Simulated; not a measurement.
# CoIr (P-6m2): a series of runs

The runs below take CoIr through single point, with PBEsol.

Program: an electronic-structure code. These are calculated values, not measurements. Logs are shortened: lines on timing, memory, paths and dates and some standing lists are left out, and cuts for length are marked.

**1. The crystal as given**

It takes space group P-6m2 (No. 187, hexagonal). Conventional cell: a = 2.675 Å, b = 2.675 Å, c = 4.103 Å, α = 90.00°, β = 90.00°, γ = 120.00°. Around Ir (site symmetry -6m2) lie 6 Co at 2.57 Å and 6 Ir at 2.67 Å. Co (site symmetry -6m2) is surrounded by 6 Ir at 2.57 Å and 6 Co at 2.67 Å.

The cell comes from a database or a generator and needn't be the stable form of this composition.

**2. Single point, PBEsol, collinear spin, program default start**

File input.yaml:

```yaml
crystal:
  lattice:
    - [2.6746398389, 0.0, 0.0]
    - [-1.3373199195, 2.3163060465, 0.0]
    - [0.0, 0.0, 4.102521]
  atoms:
    - { symbol: Ir, position: [0.6666666667, 0.3333333333, 0.5] }
    - { symbol: Co, position: [0.0, 0.0, 0.0] }
hamiltonian:
  xc: pbesol
  pseudopotentials: { kind: paw }
magnetization:
  spin_polarized: true
  initial_magnetization: 0.0
  spin_locking: { lock_magnetization: hard }
kpoints:
  mp_grid: { grid: [10, 10, 6] }
scf:
  occupations: { method: fermi_dirac, width: 0.05 }
  lower_state_search: "off"
output:
  forces: true
  stress: true
  eigenvalues: true
```

Potentials or basis: built-in PAW.

On the command line:

```console
> dft run input.yaml --threads 2 --pin off --max-ram 5632MiB --backend cpu --events-out ev --progress --plain --runs-dir out
```

Standard output:

```text
Warning: output.stress: scf.convergence.dr2_threshold = 1e-7 eV (the SCF's general default) is looser than the 2e-10 eV advised for a printed stress (1e-10 eV for each atom of the cell: 2). What an SCF threshold leaves in a stress goes as its square root, and in the free energy as the threshold itself, and one threshold admits the most on a small cell: of the crystals measured, under no hybrid functional and no lock of the moments, on runs that ended without the residual-converged pass, on stresses that held no estimate of that error, the worst erred by over 100 MPa in a component at 1e-7 eV an atom and by under 5 at 1e-10. Set scf.convergence.dr2_threshold to 2e-10 eV or tighter. The threshold is an SCF's pass mark: one that does not reach it within its budget of iterations ends unconverged, or closes short of it on a stop that the run arms, and scf.convergence.dr2_threshold's page says what that costs each kind of run
Warning: RAYON_NUM_THREADS=2 ignored (pool sized by the plan → 2); use --threads N
Engine: dft, aarch64-unknown-linux-gnu
Pseudopotentials: kind: paw
Pseudopotential: Ir, paw, valence charge 17, recommended cutoff 420 eV (normal), Ir.paw
Pseudopotential: Co, paw, valence charge 17, recommended cutoff 420 eV (normal), Co.paw
Functional definition: PBEsol
  exchange = pbesol_x
  correlation = pbesol_c
Crystal: 2 atoms, lattice volume = 25.416 Å³
Basis set: ecut = 420 eV, 523 PW (Γ), exchange–correlation on 36×36×60 points (8 copies of the dense FFT grid, shifted against one another)
Bands: 21, of which v1, the nominal top of the filled ones, is band 17 counted from 1 (16 counted from 0)
Symmetry: 12 space group operations
Space group: P-6m2 (ITA 187), of the structure as read, at distance tolerance 2.9e-5 Å
k-points: 56 of 600 (time reversal used)
Non-local potential: Ir, projectors of the file, l = 0: 3, l = 1: 2, l = 2: 2, l = 3: 1
Non-local potential: Co, projectors of the file, l = 0: 3, l = 1: 2, l = 2: 3, l = 3: 1
PAW form: soft (Blöchl's): semilocal exchange-correlation on the pseudo side does not see the compensation charge
PAW frozen core: Ir, regenerated for the run's functional, and the local potential with it (the file was generated under x = pbe(κ = 0.804, μ = 0.2195149727645171), c = pbe(β = 0.06672455060314922))
PAW frozen core: Co, regenerated for the run's functional, and the local potential with it (the file was generated under x = pbe(κ = 0.804, μ = 0.2195149727645171), c = pbe(β = 0.06672455060314922))
PAW one-centre angular grid: Ir, 590 points (default); XC on 64 Gauss nodes
PAW one-centre angular grid: Co, 590 points (default); XC on 64 Gauss nodes
Initial density: superposition of atomic densities (chi_scale 0.1, normalization cell, long waves kept (reshape's long-wave potential 0.00 eV rms))
Initial wavefunctions: pseudopotential atomic-orbital guess
Functional: x = pbesol(κ = 0.804, μ = 0.12345679012345678), c = pbesol(β = 0.046)
SCF iter   1: F=—  HF=-16896.431577 eV  |F-HF|=—  |Δ(HF+E_count)|=         —  Δρ=2.08e-1 (↑2.08e-1 ↓2.08e-1)  dr2=5.48e1  dr2_m=0.00e0  M=0.000 μB ∫|m|=0.000 μB  β_m=0.30  ethr=3.10e-3  ⟨swp⟩=4.5  Hψ=4482  notcnv=0
preconditioner: auto → none  [metal: Δε(μ)=0.056 eV  Ē_g=7.699 eV  σ=0.050 eV  W_gap=0.26  n_scr=8 (ndim 8)  ℏωp=31.2 eV  f_vac=0.000  D(μ)=1.36/eV (n_scr^D=10)  sad-step TF]
SCF iter   2: F=—  HF=-16893.517225 eV  |F-HF|=—  |Δ(HF+E_count)|=    2.91e0  Δρ=1.66e-1 (↑1.66e-1 ↓1.66e-1)  dr2=1.66e1  dr2_m=0.00e0  M=0.000 μB ∫|m|=0.000 μB  β_m=0.24  ethr=3.10e-3  ⟨swp⟩=3.0  Hψ=2944  notcnv=0
SCF iter   3: F=—  HF=-16891.951937 eV  |F-HF|=—  |Δ(HF+E_count)|=    1.57e0  Δρ=4.86e-2 (↑4.86e-2 ↓4.86e-2)  dr2=1.20e0  dr2_m=0.00e0  M=0.000 μB ∫|m|=0.000 μB  β_m=0.28  ethr=3.10e-3  ⟨swp⟩=2.2  Hψ=2817  notcnv=0
SCF iter   4: F=—  HF=-16891.848774 eV  |F-HF|=—  |Δ(HF+E_count)|=   1.03e-1  Δρ=1.21e-2 (↑1.21e-2 ↓1.21e-2)  dr2=1.02e-1  dr2_m=0.00e0  M=0.000 μB ∫|m|=0.000 μB  β_m=0.47  ethr=3.10e-3  ⟨swp⟩=2.0  Hψ=1790  notcnv=0
SCF iter   5: F=—  HF=-16891.858369 eV  |F-HF|=—  |Δ(HF+E_count)|=   9.59e-3  Δρ=8.86e-3 (↑8.86e-3 ↓8.86e-3)  dr2=4.47e-2  dr2_m=0.00e0  M=0.000 μB ∫|m|=0.000 μB  β_m=0.47  ethr=3.01e-4  ⟨swp⟩=2.2  Hψ=1840  notcnv=0
SCF iter   6: F=—  HF=-16891.853837 eV  |F-HF|=—  |Δ(HF+E_count)|=   4.53e-3  Δρ=1.04e-3 (↑1.04e-3 ↓1.04e-3)  dr2=7.74e-4  dr2_m=0.00e0  M=0.000 μB ∫|m|=0.000 μB  β_m=0.49  ethr=1.32e-4  ⟨swp⟩=2.1  Hψ=1643  notcnv=0
SCF iter   7: F=—  HF=-16891.853677 eV  |F-HF|=—  |Δ(HF+E_count)|=   1.60e-4  Δρ=1.05e-3 (↑1.05e-3 ↓1.05e-3)  dr2=6.96e-4  dr2_m=0.00e0  M=0.000 μB ∫|m|=0.000 μB  β_m=0.47  ethr=2.28e-6  ⟨swp⟩=2.2  Hψ=1697  notcnv=0
SCF iter   8: F=—  HF=-16891.853661 eV  |F-HF|=—  |Δ(HF+E_count)|=   1.64e-5  Δρ=7.24e-4 (↑7.24e-4 ↓7.24e-4)  dr2=4.00e-4  dr2_m=0.00e0  M=0.000 μB ∫|m|=0.000 μB  β_m=0.59  ethr=2.05e-6  ⟨swp⟩=1.0  Hψ=1176  notcnv=0
SCF iter   9: F=—  HF=-16891.853646 eV  |F-HF|=—  |Δ(HF+E_count)|=   1.45e-5  Δρ=1.46e-4 (↑1.46e-4 ↓1.46e-4)  dr2=1.66e-5  dr2_m=0.00e0  M=0.000 μB ∫|m|=0.000 μB  β_m=0.75  ethr=1.18e-6  ⟨swp⟩=1.0  Hψ=1176  notcnv=0
SCF iter  10: F=—  HF=-16891.853647 eV  |F-HF|=—  |Δ(HF+E_count)|=   6.51e-7  Δρ=4.68e-5 (↑4.68e-5 ↓4.68e-5)  dr2=2.56e-6  dr2_m=0.00e0  M=0.000 μB ∫|m|=0.000 μB  β_m=0.56  ethr=4.89e-8  ⟨swp⟩=1.1  Hψ=1183  notcnv=0
SCF iter  11: F=—  HF=-16891.853647 eV  |F-HF|=—  |Δ(HF+E_count)|=   1.12e-7  Δρ=1.25e-5 (↑1.25e-5 ↓1.25e-5)  dr2=1.36e-7  dr2_m=0.00e0  M=0.000 μB ∫|m|=0.000 μB  β_m=0.47  ethr=7.53e-9  ⟨swp⟩=1.0  Hψ=1176  notcnv=0
SCF iter  12: F=-16891.853647 eV  HF=-16891.853647 eV  |F-HF|=2.44e-10  |Δ(HF+E_count)|=   5.13e-9  Δρ=1.39e-6 (↑1.39e-6 ↓1.39e-6)  dr2=4.12e-10  dr2_m=0.00e0  M=0.000 μB ∫|m|=0.000 μB  ethr=2.94e-10  ⟨swp⟩=3.4  Hψ=2965  notcnv=0
SCF 1 converged in 12 iterations: F = -16891.853647 eV  dr2 = 4.12e-10
SCF converged after 12 iterations
Stability checked in part: among states of this total moment the steps that led to this state did not find it unstable. No probe was made; neither looks for a lower state of another moment (fixed_total_moment; see scf.lower_state_search)
Magnetization: 0.0000 μB (17.0000 up, 17.0000 down)
Absolute magnetization: 0.0000 μB (∫|ρ↑−ρ↓|)
Spin contamination: 0.0000 ħ² per cell (⟨S²⟩ above its minimum at these occupations)
Per-site moments (μB) at R_I (Å): [(0.0, 1.0591081675743186), (0.0, 1.0591081675743186)]
Free energy (F): -16891.853647 eV
Harris-Foulkes:  -16891.853647 eV  (|F-HF|=2.44e-10)
Internal energy: -16891.821913 eV  (E = F + TS)
E sigma→0 (E₀):  -16891.837780 eV
Entropy (-TS):   -0.031733 eV (-15.867 meV/atom)
Fermi energy:    22.096619 (↑ 22.096619, ↓ 22.096619) eV
--- Per-component energies (eV) ---
  E_band       = -329.078456
  E_kinetic    = 1074.872756
  E_local      = -4003.018237  (includes V_loc(G=0)·N_el)
  E_nonlocal   = 532.665333
  E_hartree    = 1645.535783
  E_xc         = -423.608556
  E_vxc        = -503.371211  (∫ρ·V_xc dr)
  E_paw        = -10571.051144  (= ΣΔE_a)
  E_vpaw       = -721.299438  (= ΣTr[D̂ρ^β])
  E_aug_tail   = 0.000120  (compensation charges beyond the density's cutoff)
  E_ewald      = -5147.671671
  E_core_change = 0.453704  (= ΣΔE_core)
  E_smearing   = -0.031733  (= −TS)
  E_closure    = 0.000000  (closes the sum)
  Σ components = -16891.853647   (vs F -16891.853647, Δ=0.00e0)
--- Forces (eV/Å), atoms counted from 1 ---
  atom   1  Ir     0.00000000    -0.00000000     0.00000000
  atom   2  Co    -0.00000000     0.00000000     0.00000000
  max |Σ_I F_I| component: 9.25e-17 eV/Å
--- Stress (GPa, compression-positive) ---
      -11.496750       0.000000       0.000000
       -0.000000     -11.496750       0.000000
        0.000000       0.000000     -11.627842
  P = ⅓ Tr σ = -11.5404 GPa (-115.404 kbar)
--- Band table (eV; the first three rows and the last of 112) ---
  k-point 0 ↑: bands = ["-72.6045", "-70.7705", "-36.1731", "-35.8972", "-35.8972", "-27.5866", "-27.2679", "-27.2679", "11.7961", "15.3868", "18.6009", "18.6009", "20.1322", "20.3166", "20.3166", "20.6133", "20.6133", "22.1732", "22.3843", "22.3843", "30.0594"]
  k-point 1 ↑: bands = ["-72.6043", "-70.7707", "-36.1715", "-35.8972", "-35.8972", "-27.5904", "-27.2680", "-27.2680", "12.0514", "15.4604", "18.5240", "18.5240", "19.9863", "20.2277", "20.2277", "20.7954", "20.7954", "21.1668", "22.4028", "22.4028", "31.4564"]
  k-point 2 ↑: bands = ["-72.6040", "-70.7710", "-36.1685", "-35.8971", "-35.8971", "-27.5981", "-27.2681", "-27.2681", "12.6704", "15.6351", "18.4069", "18.4069", "19.0734", "19.9998", "19.9998", "20.0854", "21.2719", "21.2719", "22.3387", "22.3387", "34.1193"]
  k-point 55 ↓: bands = ["-72.5881", "-70.7115", "-36.1524", "-35.9909", "-35.9681", "-27.8158", "-27.6855", "-27.4880", "16.4842", "17.3769", "17.5734", "17.8928", "18.4056", "19.8905", "20.5555", "20.9517", "22.0640", "22.5518", "26.3773", "28.3958", "30.0111"]
```

Run time: 2.2 s. Hardware: 2 threads of Arm Neoverse V2, shared host; peak memory 0.32 GiB.

Results:

```yaml
Free_energy: -16891.8536 eV
Pressure: -11.5 GPa
Net_moment: 0.00 μB per cell
Absolute_moment: 0.00 μB per cell
```

Stress tensor (GPa, compression positive):
```
-11.50   0.00   0.00
  0.00 -11.50   0.00
  0.00   0.00 -11.63
```

Caveat: the total moment is fixed, so each spin has its own Fermi level; the PAW data sets come from PBE, with cores solved anew for the run's functional, which leaves a small shift of forces and pressure; the thresholds are loose for stress.

**3. Single point, PBEsol, collinear spin, ferromagnetic start**

File input.yaml:

```yaml
crystal:
  lattice:
    - [2.6746398389, 0.0, 0.0]
    - [-1.3373199195, 2.3163060465, 0.0]
    - [0.0, 0.0, 4.102521]
  atoms:
    - { symbol: Ir, position: [0.6666666667, 0.3333333333, 0.5], spin: 0.1615384615 }
    - { symbol: Co, position: [0.0, 0.0, 0.0], spin: 0.5384615385 }
hamiltonian:
  xc: pbesol
  pseudopotentials: { kind: paw }
magnetization:
  spin_polarized: true
  initial_magnetization: 0.7
  spin_locking: { lock_magnetization: hard }
kpoints:
  mp_grid: { grid: [10, 10, 6] }
scf:
  occupations: { method: fermi_dirac, width: 0.05 }
  lower_state_search: "off"
output:
  forces: true
  stress: true
  eigenvalues: true
  write_density: true
  write_potential: true
  elf: true
  volumetric_format: npy
```

Potentials or basis: built-in PAW.

On the command line:

```console
> dft run input.yaml --threads 2 --pin off --max-ram 5632MiB --backend cpu --events-out ev --progress --plain --runs-dir out
```

It took 4.9 s on 2 threads of Arm Neoverse V2, shared host; peak memory 0.34 GiB.

The run converged. Its results:

```
Free energy     : -16891.8984 eV
Pressure        : -10.5 GPa
Net moment      : 0.70 μB per cell
Absolute moment : 0.80 μB per cell
Site moments    : Ir -0.00; Co +0.74 μB
```

Stress tensor (GPa, compression positive):
```
-10.52   0.00   0.00
  0.00 -10.52   0.00
  0.00   0.00 -10.34
```

Caveat: the total moment is fixed, so each spin has its own Fermi level; the PAW data sets come from PBE, with cores solved anew for the run's functional, which leaves a small shift of forces and pressure; the thresholds are loose for stress.

**4. Single point, PBEsol, collinear spin, ferromagnetic start**

File input.yaml:

```yaml
crystal:
  lattice:
    - [2.6746398389, 0.0, 0.0]
    - [-1.3373199195, 2.3163060465, 0.0]
    - [0.0, 0.0, 4.102521]
  atoms:
    - { symbol: Ir, position: [0.6666666667, 0.3333333333, 0.5], spin: 0.3 }
    - { symbol: Co, position: [0.0, 0.0, 0.0], spin: 1.0 }
hamiltonian:
  xc: pbesol
  pseudopotentials: { kind: paw }
magnetization:
  spin_polarized: true
  initial_magnetization: 1.3
  spin_locking: { lock_magnetization: hard }
kpoints:
  mp_grid: { grid: [10, 10, 6] }
scf:
  occupations: { method: fermi_dirac, width: 0.05 }
  lower_state_search: "off"
output:
  forces: true
  stress: true
  eigenvalues: true
```

On the command line:

```console
> dft run input.yaml --threads 2 --pin off --max-ram 5632MiB --backend cpu --events-out ev --progress --plain --runs-dir out
```

It took 3.7 s on 2 threads of Arm Neoverse V2, shared host; peak memory 0.33 GiB.

Results (log left out):

* Free energy: -16891.9371 eV
* Pressure: -8.1 GPa
* Net moment: 1.30 μB per cell
* Absolute moment: 1.42 μB per cell
* Site moments: Ir +0.12; Co +1.23 μB

Stress tensor (GPa, compression positive):
```
-8.82  0.00  0.00
 0.00 -8.82  0.00
 0.00  0.00 -6.58
```

Caveat: the total moment is fixed, so each spin has its own Fermi level; the PAW data sets come from PBE, with cores solved anew for the run's functional, which leaves a small shift of forces and pressure; the thresholds are loose for stress.

**5. Summary**

| spin | fixed moment (μB) | pressure (GPa) | moment (μB) |
| --- | --- | --- | --- |
| collinear, program default start | 0.0 | -11.5 | 0.00 |
| collinear, ferromagnetic start | 0.7 | -10.5 | 0.70 |
| collinear, ferromagnetic start | 1.3 | -8.1 | 1.30 |

Alike in all rows: task single point; level PBEsol; potentials or basis built-in PAW; cell as given; k mesh 10 × 10 × 6; cutoff (eV) 420; smearing fermi-dirac 0.05 eV.

Caveats: the total moment is fixed, so each spin has its own Fermi level; the PAW data sets come from PBE, with cores solved anew for the run's functional, which leaves a small shift of forces and pressure; the thresholds are loose for stress.

Absolute energies hang on the potentials; compare differences alone.
